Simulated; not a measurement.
# VMoS4: what a guessed cell relaxes into

Aim: relax a trial structure of VMoS4 and see where it ends.

Method: DFT PBE, scalar-relativistic, plane waves, PAW.

### 1 The structure to begin with

It takes space group P-3m1 (No. 164, trigonal). The conventional cell has a = 3.425 Å, b = 3.425 Å, c = 12.430 Å, α = 90.00°, β = 90.00°, γ = 120.00°. V (site symmetry -3m) has 6 S at 2.47 Å as nearest neighbours. Mo (site symmetry -3m) is surrounded by 6 S at 2.47 Å. S (site symmetry 3m) has 3 Mo at 2.47 Å as nearest neighbours. S (site symmetry 3m) is surrounded by 3 V at 2.47 Å.

Coordinates:

```cif
data_structure
_symmetry_space_group_name_H-M 'P-3m1'
_symmetry_Int_Tables_number 164
_cell_length_a 3.4251
_cell_length_b 3.4251
_cell_length_c 12.4304
_cell_angle_alpha 90.000
_cell_angle_beta 90.000
_cell_angle_gamma 120.000
_cell_volume 126.29
loop_
_atom_site_label
_atom_site_type_symbol
_atom_site_symmetry_multiplicity
_atom_site_Wyckoff_symbol
_atom_site_fract_x
_atom_site_fract_y
_atom_site_fract_z
_atom_site_occupancy
V1 V 1 a 0.00000 0.00000 0.00000 1
Mo1 Mo 1 b 0.00000 0.00000 0.50000 1
S1 S 2 d 0.66667 0.33333 0.38031 1
S2 S 2 d 0.66667 0.33333 0.88031 1
```

The start is an ordering of an alloy on its end members' structure types: elements ordered on the sites of the VS2 type, V/Mo on V (P-3m1, No. 164).

### 2 The guess as it stands, on a coarse mesh

The input, input.yaml:

```yaml
crystal:
  lattice:
    - [3.42513803, 0.0, 0.0]
    - [-1.71256901, 2.96625654, 0.0]
    - [0.0, 0.0, 12.43037923]
  atoms:
    - { symbol: V, position: [0.0, 0.0, 0.0], spin: 2.0 }
    - { symbol: Mo, position: [0.0, 0.0, 0.5], spin: 1.0 }
    - { symbol: S, position: [0.66666667, 0.33333333, 0.38031167] }
    - { symbol: S, position: [0.66666667, 0.33333333, 0.88031167] }
    - { symbol: S, position: [0.33333333, 0.66666667, 0.11968833] }
    - { symbol: S, position: [0.33333333, 0.66666667, 0.61968833] }
basis:
  ecutwfc: 420
kpoints:
  mp_grid: { grid: [6, 6, 2] }
hamiltonian:
  xc: pbe
scf:
  occupations: { method: gaussian, width: 0.1 }
  lower_state_search: "off"
output:
  forces: true
  stress: true
  eigenvalues: true
  populations: true
magnetization:
  spin_polarized: true
```

Command:

```bash
> dft run input.yaml --threads 1 --pin off --max-ram 2560MiB --backend cpu --events-out ev --progress --plain --runs-dir out
```

The program printed, cut to the lines that bear on the results:

```text
Warning: RAYON_NUM_THREADS=1 ignored (pool sized by the plan → 1); use --threads N
[...]
Pseudopotentials: kind: paw
Pseudopotential: V, paw, valence charge 13, recommended cutoff 420 eV (normal), V.paw
Pseudopotential: Mo, paw, valence charge 14, recommended cutoff 420 eV (normal), Mo.paw
Pseudopotential: S, paw, valence charge 6, recommended cutoff 420 eV (normal), S.paw
Functional definition: PBE
[...]
Crystal: 6 atoms, lattice volume = 126.291 Å³
Basis set: ecut = 420 eV, 2453 PW (Γ), exchange–correlation on 48×48×180 points (8 copies of the dense FFT grid, shifted against one another)
Bands: 33, of which v1, the nominal top of the filled ones, is band 26 counted from 1 (25 counted from 0)
Symmetry: 12 space group operations
Space group: P-3m1 (ITA 164), of the structure as read, at distance tolerance 5.0e-5 Å
Magnetic group: BNS 164.85 (UNI 1315), of the structure as read, at distance tolerance 5.0e-5 Å
k-points: 14 of 72
[...]
Starting moments: Σ|m| = 3 μB on 2 of 6 sites
[...]
SCF iter   1: F=—  HF=-11490.985102 eV  |F-HF|=—  |Δ(HF+E_count)|=         —  Δρ=1.05e-1 (↑1.05e-1 ↓7.89e-2)  dr2=2.25e2  dr2_m=5.04e-1  M=2.173 μB ∫|m|=2.405 μB  β_m=0.30  ethr=3.10e-3  ⟨swp⟩=6.8  Hψ=3959  notcnv=0
[...]
spin=Collinear: Kerker preconditioning applied to the charge; magnetization (m = ρ↑ − ρ↓) channel mixes plain (no charge-response kernel on spin).
[...]
SCF converged after 19 iterations
Magnetization: 1.0341 μB (26.0170 up, 24.9830 down)
Absolute magnetization: 1.6746 μB (∫|ρ↑−ρ↓|, with the PAW one-centre terms)
Spin contamination: 0.1387 ħ² per cell (⟨S²⟩ above its minimum at these occupations)
Per-site moments (μB) at R_I (Å): [(1.1415261914213015, 1.020800993812083), (-0.004006794273609097, 1.020800993812083), (-0.0011829213455021308, 1.020800993812083), (-0.1220720053656741, 1.020800993812083), (-0.12207200536567435, 1.020800993812083), (-0.00118292134550221, 1.020800993812083)]
Free energy (F): -11480.549805 eV
[...]
E sigma→0 (E₀):  -11480.546236 eV
Entropy (-TS):   -0.007139 eV (-1.190 meV/atom)
Fermi energy:    7.473425 eV
[...]
--- Forces (eV/Å), atoms counted from 1 ---
  atom   1  V      0.00000000     0.00000000     0.00000000
  atom   2  Mo     0.00000000    -0.00000000     0.00000000
  atom   3  S      0.00000000    -0.00000000     0.27317940
  atom   4  S     -0.00000000     0.00000000     1.27363796
  atom   5  S      0.00000000    -0.00000000    -1.27363796
  atom   6  S     -0.00000000     0.00000000    -0.27317940
[...]
--- Stress (GPa, compression-positive) ---
      -10.101603       0.000000       0.000000
        0.000000     -10.101603      -0.000000
        0.000000      -0.000000      -5.666692
  P = ⅓ Tr σ = -8.6233 GPa (-86.233 kbar)
--- Band table (eV; the first three rows and the last of 28) ---
[...]
--- Löwdin populations: 6 sites ---
  site symbol       q [e]    m [muB]
     0      V     12.1745     1.3908
     1     Mo     13.5254    -0.0051
     2      S      6.1317    -0.0013
     3      S      6.3436    -0.1823
     4      S      6.3436    -0.1823
     5      S      6.1317    -0.0013
  spilling = 0.006854 (of n_electrons = 51.000000)
```

Run time: 14 s. Hardware: 1 thread of Intel Xeon at 2.70GHz, shared host; peak memory 0.47 GiB.

By site:

| atom | moment in the atom's sphere (μB) | Löwdin electrons |
| --- | --- | --- |
| V1 | 1.14 | 12.17 |
| Mo2 | 0.00 | 13.53 |
| S3 | 0.00 | 6.13 |
| S4 | -0.12 | 6.34 |
| S5 | -0.12 | 6.34 |
| S6 | 0.00 | 6.13 |

The Löwdin counts miss 0.35 of the 51 electrons, which the atomic orbitals do not span, so they are no charges.

The probe gives pressure -8.6 GPa, largest force 1.27 eV/Å, gap on this mesh none (metal). A cheap, loose relaxation comes first.

### 3 Coarse relaxation

input.yaml: that of step 2 with these lines changed.

```diff
@@ -28 +28,6 @@
   spin_polarized: true
+relax:
+  adjacent_minimum: "off"
+  f_tol: 0.04
+  max_steps: 70
+  cell: { stress_tol: 0.4 }
```

Command:

```bash
> dft run input.yaml --threads 1 --pin off --max-ram 2560MiB --backend cpu --events-out ev --progress --plain --runs-dir out
```

The program printed:

```text
Warning: RAYON_NUM_THREADS=1 ignored (pool sized by the plan → 1); use --threads N
Engine: dft, x86_64-unknown-linux-gnu
Pseudopotentials: kind: paw
Pseudopotential: V, paw, valence charge 13, recommended cutoff 420 eV (normal), V.paw
Pseudopotential: Mo, paw, valence charge 14, recommended cutoff 420 eV (normal), Mo.paw
Pseudopotential: S, paw, valence charge 6, recommended cutoff 420 eV (normal), S.paw
Functional definition: PBE
  parameter kappa = 0.804
  parameter beta = 0.06672455060314922
  exchange = pbe_x(kappa = kappa, mu = beta*pi^2/3)
  correlation = pbe_c(beta = beta)
Crystal: 6 atoms, lattice volume = 126.291 Å³
Basis set: ecut = 420 eV, 2453 PW (Γ), exchange–correlation on 48×48×180 points (8 copies of the dense FFT grid, shifted against one another)
Bands: 33, of which v1, the nominal top of the filled ones, is band 26 counted from 1 (25 counted from 0)
Symmetry: 12 space group operations
Space group: P-3m1 (ITA 164), of the structure as read, at distance tolerance 5.0e-5 Å
Magnetic group: BNS 164.85 (UNI 1315), of the structure as read, at distance tolerance 5.0e-5 Å
k-points: 14 of 72
Non-local potential: V, projectors of the file, l = 0: 3, l = 1: 2, l = 2: 3, l = 3: 1
Non-local potential: Mo, projectors of the file, l = 0: 3, l = 1: 2, l = 2: 2, l = 3: 1
Non-local potential: S, projectors of the file, l = 0: 2, l = 1: 2, l = 2: 2
PAW form: soft (Blöchl's): semilocal exchange-correlation on the pseudo side does not see the compensation charge
PAW one-centre angular grid: V, 590 points (default); XC on 64 Gauss nodes
PAW one-centre angular grid: Mo, 590 points (default); XC on 64 Gauss nodes
PAW one-centre angular grid: S, 110 points (default); XC on 64 Gauss nodes
Starting moments: Σ|m| = 3 μB on 2 of 6 sites
Initial wavefunctions: pseudopotential atomic-orbital guess
Functional: x = pbe(κ = 0.804, μ = 0.2195149727645171), c = pbe(β = 0.06672455060314922)
SCF iter   1: F=—  HF=-11490.985103 eV  |F-HF|=—  |Δ(HF+E_count)|=         —  Δρ=1.05e-1 (↑1.05e-1 ↓7.89e-2)  dr2=2.25e2  dr2_m=5.04e-1  M=2.173 μB ∫|m|=2.405 μB  β_m=0.30  ethr=3.10e-3  ⟨swp⟩=6.8  Hψ=3959  notcnv=0
preconditioner: auto → Kerker (q_TF=auto, 2.346 Å⁻¹)  [metal: Δε(μ)=0.023 eV  Ē_g=7.359 eV  σ=0.100 eV  W_gap=0.13  n_scr=26 (ndim 8)  ℏωp=19.5 eV  f_vac=0.014  D(μ)=4.49/eV (n_scr^D=40)]
spin=Collinear: Kerker preconditioning applied to the charge; magnetization (m = ρ↑ − ρ↓) channel mixes plain (no charge-response kernel on spin).
SCF iter   2: F=—  HF=-11483.272629 eV  |F-HF|=—  |Δ(HF+E_count)|=    7.71e0  Δρ=8.81e-2 (↑8.81e-2 ↓2.71e-2)  dr2=1.68e1  dr2_m=1.52e0  M=1.051 μB ∫|m|=1.359 μB  β_m=0.30  ethr=3.10e-3  ⟨swp⟩=3.5  Hψ=2208  notcnv=0  defer=64
SCF iter   3: F=—  HF=-11481.204502 eV  |F-HF|=—  |Δ(HF+E_count)|=    2.07e0  Δρ=2.81e-2 (↑2.81e-2 ↓1.81e-2)  dr2=2.51e1  dr2_m=1.13e-1  M=1.995 μB ∫|m|=2.233 μB  β_m=0.30  ethr=3.10e-3  ⟨swp⟩=3.1  Hψ=2156  notcnv=0  defer=42
SCF iter   4: F=—  HF=-11481.337735 eV  |F-HF|=—  |Δ(HF+E_count)|=   1.33e-1  Δρ=3.84e-2 (↑3.84e-2 ↓3.21e-2)  dr2=1.38e1  dr2_m=4.35e-1  M=0.947 μB ∫|m|=1.735 μB  β_m=0.30  ethr=3.10e-3  ⟨swp⟩=3.5  Hψ=2079  notcnv=0  defer=52
SCF iter   5: F=—  HF=-11481.846674 eV  |F-HF|=—  |Δ(HF+E_count)|=   5.09e-1  Δρ=4.35e-2 (↑4.35e-2 ↓2.57e-2)  dr2=4.51e1  dr2_m=1.85e-1  M=2.076 μB ∫|m|=2.258 μB  β_m=0.30  ethr=3.10e-3  ⟨swp⟩=3.3  Hψ=2341  notcnv=0  defer=29
SCF iter   6: F=—  HF=-11480.583038 eV  |F-HF|=—  |Δ(HF+E_count)|=    1.26e0  Δρ=1.86e-2 (↑1.86e-2 ↓7.60e-3)  dr2=5.96e-1  dr2_m=1.38e-1  M=1.065 μB ∫|m|=1.712 μB  β_m=0.30  ethr=3.10e-3  ⟨swp⟩=2.6  Hψ=1673  notcnv=0  defer=50
Mixer restart at iter 6: flushing history
spin-set hold released at iteration 6 (site moments contracting): the magnetisation degrees of freedom join the quasi-Newton model from the next iteration; the mixer history was flushed
SCF iter   7: F=—  HF=-11480.536682 eV  |F-HF|=—  |Δ(HF+E_count)|=   4.64e-2  Δρ=7.45e-3 (↑7.45e-3 ↓7.18e-3)  dr2=1.56e-1  dr2_m=3.87e-2  M=1.123 μB ∫|m|=1.810 μB  β_m=0.35  ethr=1.17e-3  ⟨swp⟩=2.1  Hψ=1297  notcnv=0  defer=49
SCF iter   8: F=—  HF=-11480.542430 eV  |F-HF|=—  |Δ(HF+E_count)|=   5.75e-3  Δρ=1.00e-2 (↑1.00e-2 ↓4.30e-3)  dr2=1.56e-1  dr2_m=4.68e-2  M=1.046 μB ∫|m|=1.697 μB  β_m=0.45  ethr=3.06e-4  ⟨swp⟩=2.2  Hψ=1228  notcnv=0  defer=49
SCF iter   9: F=—  HF=-11480.544680 eV  |F-HF|=—  |Δ(HF+E_count)|=   2.25e-3  Δρ=2.79e-3 (↑2.79e-3 ↓2.45e-3)  dr2=2.28e-2  dr2_m=5.85e-3  M=1.058 μB ∫|m|=1.725 μB  β_m=0.54  ethr=3.06e-4  ⟨swp⟩=2.2  Hψ=1138  notcnv=0  defer=44
SCF iter  10: F=—  HF=-11480.549409 eV  |F-HF|=—  |Δ(HF+E_count)|=   4.73e-3  Δρ=1.78e-3 (↑1.78e-3 ↓7.77e-4)  dr2=2.21e-2  dr2_m=5.64e-4  M=1.047 μB ∫|m|=1.700 μB  β_m=0.62  ethr=4.47e-5  ⟨swp⟩=2.0  Hψ=1320  notcnv=0  defer=44
SCF iter  11: F=—  HF=-11480.549577 eV  |F-HF|=—  |Δ(HF+E_count)|=   1.69e-4  Δρ=7.30e-4 (↑7.30e-4 ↓3.32e-4)  dr2=3.11e-3  dr2_m=2.30e-4  M=1.039 μB ∫|m|=1.678 μB  β_m=0.77  ethr=4.34e-5  ⟨swp⟩=1.0  Hψ=899  notcnv=0  defer=44
SCF iter  12: F=—  HF=-11480.549787 eV  |F-HF|=—  |Δ(HF+E_count)|=   2.10e-4  Δρ=1.30e-4 (↑1.28e-4 ↓1.30e-4)  dr2=3.24e-4  dr2_m=9.65e-6  M=1.037 μB ∫|m|=1.678 μB  β_m=0.86  ethr=6.11e-6  ⟨swp⟩=2.2  Hψ=1085  notcnv=0  defer=44
SCF iter  13: F=—  HF=-11480.549805 eV  |F-HF|=—  |Δ(HF+E_count)|=   1.75e-5  Δρ=9.69e-5 (↑9.69e-5 ↓6.23e-5)  dr2=1.72e-4  dr2_m=2.72e-6  M=1.036 μB ∫|m|=1.676 μB  β_m=0.83  ethr=6.36e-7  ⟨swp⟩=1.1  Hψ=895  notcnv=0  defer=44
SCF iter  14: F=—  HF=-11480.549803 eV  |F-HF|=—  |Δ(HF+E_count)|=   1.66e-6  Δρ=1.14e-4 (↑1.14e-4 ↓4.15e-5)  dr2=1.15e-4  dr2_m=2.07e-6  M=1.036 μB ∫|m|=1.676 μB  β_m=0.69  ethr=3.38e-7  ⟨swp⟩=1.0  Hψ=891  notcnv=0  defer=44
SCF iter  15: F=—  HF=-11480.549799 eV  |F-HF|=—  |Δ(HF+E_count)|=   4.00e-6  Δρ=4.07e-5 (↑4.07e-5 ↓1.08e-5)  dr2=1.40e-5  dr2_m=5.30e-7  M=1.035 μB ∫|m|=1.674 μB  β_m=0.68  ethr=2.25e-7  ⟨swp⟩=1.0  Hψ=892  notcnv=0  defer=43
SCF iter  16: F=—  HF=-11480.549805 eV  |F-HF|=—  |Δ(HF+E_count)|=   6.15e-6  Δρ=1.84e-5 (↑1.84e-5 ↓7.59e-6)  dr2=2.45e-6  dr2_m=1.22e-7  M=1.034 μB ∫|m|=1.674 μB  β_m=0.76  ethr=2.74e-8  ⟨swp⟩=1.1  Hψ=914  notcnv=0  defer=41
SCF iter  17: F=—  HF=-11480.549805 eV  |F-HF|=—  |Δ(HF+E_count)|=   1.44e-7  Δρ=6.21e-6 (↑6.21e-6 ↓4.00e-6)  dr2=1.70e-7  dr2_m=5.73e-9  M=1.034 μB ∫|m|=1.675 μB  β_m=0.79  ethr=4.80e-9  ⟨swp⟩=2.0  Hψ=1209  notcnv=0  defer=41
SCF iter  18: F=—  HF=-11480.549805 eV  |F-HF|=—  |Δ(HF+E_count)|=   3.72e-8  Δρ=8.14e-6 (↑8.14e-6 ↓3.20e-6)  dr2=2.89e-7  dr2_m=7.99e-9  M=1.034 μB ∫|m|=1.675 μB  β_m=0.79  ethr=1.96e-10  ⟨swp⟩=8.8  Hψ=3561  notcnv=0
SCF iter  19: F=-11480.549805 eV  HF=-11480.549805 eV  |F-HF|=8.66e-9  |Δ(HF+E_count)|=   6.32e-9  Δρ=1.02e-6 (↑9.65e-7 ↓1.02e-6)  dr2=1.37e-8  dr2_m=8.62e-11  M=1.034 μB ∫|m|=1.675 μB  ethr=1.96e-10  ⟨swp⟩=2.1  Hψ=2687  notcnv=0
SCF 1 converged in 19 iterations: F = -11480.549805 eV  dr2 = 1.37e-8
relax step   1: F+E_penalty+E_count = -11480.54980517 eV  Δ(F+E_penalty+E_count) = +0.000e0 eV  max|allowed force component| = 1.274e0 eV/Å  Δτ_max = 0.0000 Å  P = -8.623 GPa  Ω = 126.291 Å³  (19 SCF iters, dr2 threshold 1.00e-7 eV, accepted)
[... from here on, the SCF cycles and remarks between the steps are left out ...]
relax step   2: F+E_penalty+E_count = -11481.12335602 eV  Δ(F+E_penalty+E_count) = -5.736e-1 eV  max|allowed force component| = 4.757e-2 eV/Å  Δτ_max = 0.0544 Å  P = -1.653 GPa  Ω = 114.357 Å³  energy of the carried Pulay correction = +1.230e-3 eV  (16 SCF iters, dr2 threshold 6.00e-7 eV, accepted)
relax step   3: F+E_penalty+E_count = -11481.12804832 eV  Δ(F+E_penalty+E_count) = -4.692e-3 eV  max|allowed force component| = 2.094e-1 eV/Å  Δτ_max = 0.0251 Å  P = +1.320 GPa  Ω = 109.347 Å³  energy of the carried Pulay correction = +1.784e-3 eV  (13 SCF iters, dr2 threshold 6.00e-7 eV, accepted)
relax step   4: F+E_penalty+E_count = -11481.16530686 eV  Δ(F+E_penalty+E_count) = -3.726e-2 eV  max|allowed force component| = 4.972e-2 eV/Å  Δτ_max = 0.0451 Å  P = +0.408 GPa  Ω = 113.643 Å³  energy of the carried Pulay correction = +1.307e-3 eV  (11 SCF iters, dr2 threshold 6.00e-7 eV, accepted)
relax step   5: F+E_penalty+E_count = -11481.16818522 eV  Δ(F+E_penalty+E_count) = -2.878e-3 eV  max|allowed force component| = 1.643e-2 eV/Å  Δτ_max = 0.0181 Å  P = +0.154 GPa  Ω = 115.129 Å³  energy of the carried Pulay correction = +1.147e-3 eV  (10 SCF iters, dr2 threshold 6.00e-7 eV, accepted)
relax step   6: F+E_penalty+E_count = -11481.17130077 eV  Δ(F+E_penalty+E_count) = -3.116e-3 eV  max|allowed force component| = 1.846e-2 eV/Å  Δτ_max = 0.0368 Å  P = +0.077 GPa  Ω = 117.985 Å³  energy of the carried Pulay correction = +8.433e-4 eV  (12 SCF iters, dr2 threshold 4.27e-7 eV, accepted)
relax step   7: F+E_penalty+E_count = -11481.17117603 eV  Δ(F+E_penalty+E_count) = +1.247e-4 eV  max|allowed force component| = 1.865e-2 eV/Å  Δτ_max = 0.0000 Å  P = +0.097 GPa  Ω = 117.985 Å³  stress off target by 2.67e-1 GPa  SCF on the basis re-selected at this cell (its energy is not comparable with the rows above)  (5 SCF iters)
basis re-selected at this cell: Δ(F+E_penalty+E_count) = +1.247e-4 eV, ΔP = +0.019 GPa vs the last step (what re-selecting the basis moved, of the pressure what is left beyond the Pulay correction that the steps carried, after the strain that the cell walked since its last selection, with what the two solves' SCF thresholds leave and, on support functions, any second-order correction that the steps lacked; it is no measure of the basis error at this ecutwfc). This SCF's stress stands 2.67e-1 GPa from its target on what of the cell is left free (relax.cell.stress_tol is 4.00e-1 GPa) and its largest allowed force component is 1.86e-2 eV/Å (relax.f_tol is 4.00e-2 eV/Å): within both
SCF converged after 5 iterations
Magnetization: 0.6183 μB (25.8092 up, 25.1908 down)
Absolute magnetization: 0.7807 μB (∫|ρ↑−ρ↓|, with the PAW one-centre terms)
Spin contamination: 0.0226 ħ² per cell (⟨S²⟩ above its minimum at these occupations)
Per-site moments (μB) at R_I (Å): [(0.5530155039193069, 0.97193909686469), (0.0021593295538157586, 1.0012765105212555), (0.0009974514954019164, 1.0012765105212555), (-0.024455153910182395, 0.97193909686469), (-0.024455153910182464, 0.97193909686469), (0.0009974514954019145, 1.001276510521256)]
Free energy (F): -11481.171176 eV
Harris-Foulkes:  -11481.171176 eV  (|F-HF|=2.65e-9)
Internal energy: -11481.159825 eV  (E = F + TS)
E sigma→0 (E₀):  -11481.165501 eV
Entropy (-TS):   -0.011351 eV (-1.892 meV/atom)
Fermi energy:    8.410716 eV
--- Per-component energies (eV) ---
  E_band       = -463.614894
  E_kinetic    = 1203.217936
  E_local      = -4830.537575  (includes V_loc(G=0)·N_el)
  E_nonlocal   = 209.405391
  E_hartree    = 2028.764355
  E_xc         = -702.199746
  E_vxc        = -743.914804  (∫ρ·V_xc dr)
  E_paw        = -6713.827371  (= ΣΔE_a)
  E_vpaw       = -359.314042  (= ΣTr[D̂ρ^β])
  E_aug_tail   = 0.000309  (compensation charges beyond the density's cutoff)
  E_ewald      = -2675.983126
  E_smearing   = -0.011351  (= −TS)
  E_closure    = 0.000000  (closes the sum)
  Σ components = -11481.171176   (vs F -11481.171176, Δ=0.00e0)
--- Forces (eV/Å), atoms counted from 1 ---
  atom   1  V      0.00000000    -0.00000000     0.00000000
  atom   2  Mo    -0.00000000     0.00000000     0.00000000
  atom   3  S      0.00000000    -0.00000000    -0.01864830
  atom   4  S     -0.00000000    -0.00000000    -0.01464382
  atom   5  S      0.00000000     0.00000000     0.01464382
  atom   6  S     -0.00000000     0.00000000     0.01864830
  max |Σ_I F_I| component: 1.16e-17 eV/Å
--- Stress (GPa, compression-positive) ---
        0.011739       0.000000       0.000000
        0.000000       0.011739       0.000000
        0.000000       0.000000       0.266622
  P = ⅓ Tr σ = 0.0967 GPa (0.967 kbar)
--- Band table (eV; the first three rows and the last of 28) ---
  k-point 0 ↑: bands = ["-56.6871", "-53.2757", "-30.4991", "-30.4991", "-30.4622", "-27.3027", "-27.2543", "-27.2543", "-6.2323", "-6.0037", "-5.0865", "-4.7780", "2.1580", "2.9826", "4.6755", "4.6755", "5.3411", "5.4919", "5.4919", "6.6666", "7.6234", "7.6234", "7.6252", "7.9474", "7.9474", "8.3217", "8.3217", "8.4580", "8.7713", "8.7713", "11.6388", "11.6388", "11.7659"]
[... 3 lines left out ...]
--- Relaxed structure (6 steps of the walk, 6 accepted, 1 SCFs on fresh bases) ---
  F+E_penalty+E_count = -11481.17117603 eV   max|allowed force component| = 1.865e-2 eV/Å   (the final SCF, on the basis selected at the relaxed cell)
  cell:  # Å, volume = 117.9846 Å³
    - [3.196971764107223, -2.6944498191751553e-9, 2.2439347038455792e-32]
    - [-1.5984858797201493, 2.768658764245632, -6.006797100481843e-32]
    - [8.143601530324692e-32, -2.0470342127984137e-31, 13.329603835705692]
  atoms:
    - { symbol: V, position: [8.601796298752042e-35, -2.164265416989219e-35, -9.303676870346549e-20] }
    - { symbol: Mo, position: [-6.788279391724683e-34, -1.926196229231423e-33, 0.5] }
    - { symbol: S, position: [0.6666666666666667, 0.3333333333333333, 0.3817356883830856] }
    - { symbol: S, position: [0.6666666666666667, 0.3333333333333333, 0.8901287615734066] }
    - { symbol: S, position: [0.3333333333333333, 0.6666666666666666, 0.10987123842659342] }
    - { symbol: S, position: [0.3333333333333333, 0.6666666666666666, 0.6182643116169144] }
--- Löwdin populations: 6 sites ---
  site symbol       q [e]    m [muB]
     0      V     12.3370     0.6836
     1     Mo     13.6252     0.0032
     2      S      6.0838     0.0012
     3      S      6.2366    -0.0398
     4      S      6.2366    -0.0398
     5      S      6.0838     0.0012
  spilling = 0.007784 (of n_electrons = 51.000000)
```

Run time: 83 s. Hardware: 1 thread of Intel Xeon at 2.70GHz, shared host; peak memory 0.5 GiB.

Step by step:

| step | E - E(step 1) (eV/cell) | largest force component (eV/Å) | pressure (GPa) | volume (Å³) |
| --- | --- | --- | --- | --- |
| 1 | 0.0000 | 1.2736 | -8.62 | 126.29 |
| 2 | -0.5736 | 0.0476 | -1.65 | 114.36 |
| 3 | -0.5782 | 0.2094 | 1.32 | 109.35 |
| 4 | -0.6155 | 0.0497 | 0.41 | 113.64 |
| 5 | -0.6184 | 0.0164 | 0.15 | 115.13 |
| 6 | -0.6215 | 0.0185 | 0.08 | 117.98 |
| 7 | -0.6214 | 0.0186 | 0.10 | 117.98 |

Step 1 is the start. Step 7 repeats the geometry before it on a plane-wave basis chosen anew for that cell, so its energy need not be comparable with the rows above.

|  | before | after | change |
| --- | --- | --- | --- |
| a (Å) | 3.425 | 3.197 | -6.7 % |
| b (Å) | 3.425 | 3.197 | -6.7 % |
| c (Å) | 12.430 | 13.330 | +7.2 % |
| volume (Å³/atom) | 21.05 | 19.66 | -6.6 % |
| shortest distance (Å) | 2.475 | 2.356 | -4.8 % |
| space group (0.01 Å) | P-3m1 | P-3m1 | same |

The run keeps the 12 symmetry operations of the start, so it could not have lowered the symmetry.

Per atom:

| atom | moment in the atom's sphere (μB) | Löwdin electrons |
| --- | --- | --- |
| V1 | 0.55 | 12.34 |
| Mo2 | 0.00 | 13.63 |
| S3 | 0.00 | 6.08 |
| S4 | -0.02 | 6.24 |
| S5 | -0.02 | 6.24 |
| S6 | 0.00 | 6.08 |

The Löwdin counts miss 0.40 of the 51 electrons, which the atomic orbitals do not span, so they are no charges.

(Continued in part 2 of 2.)
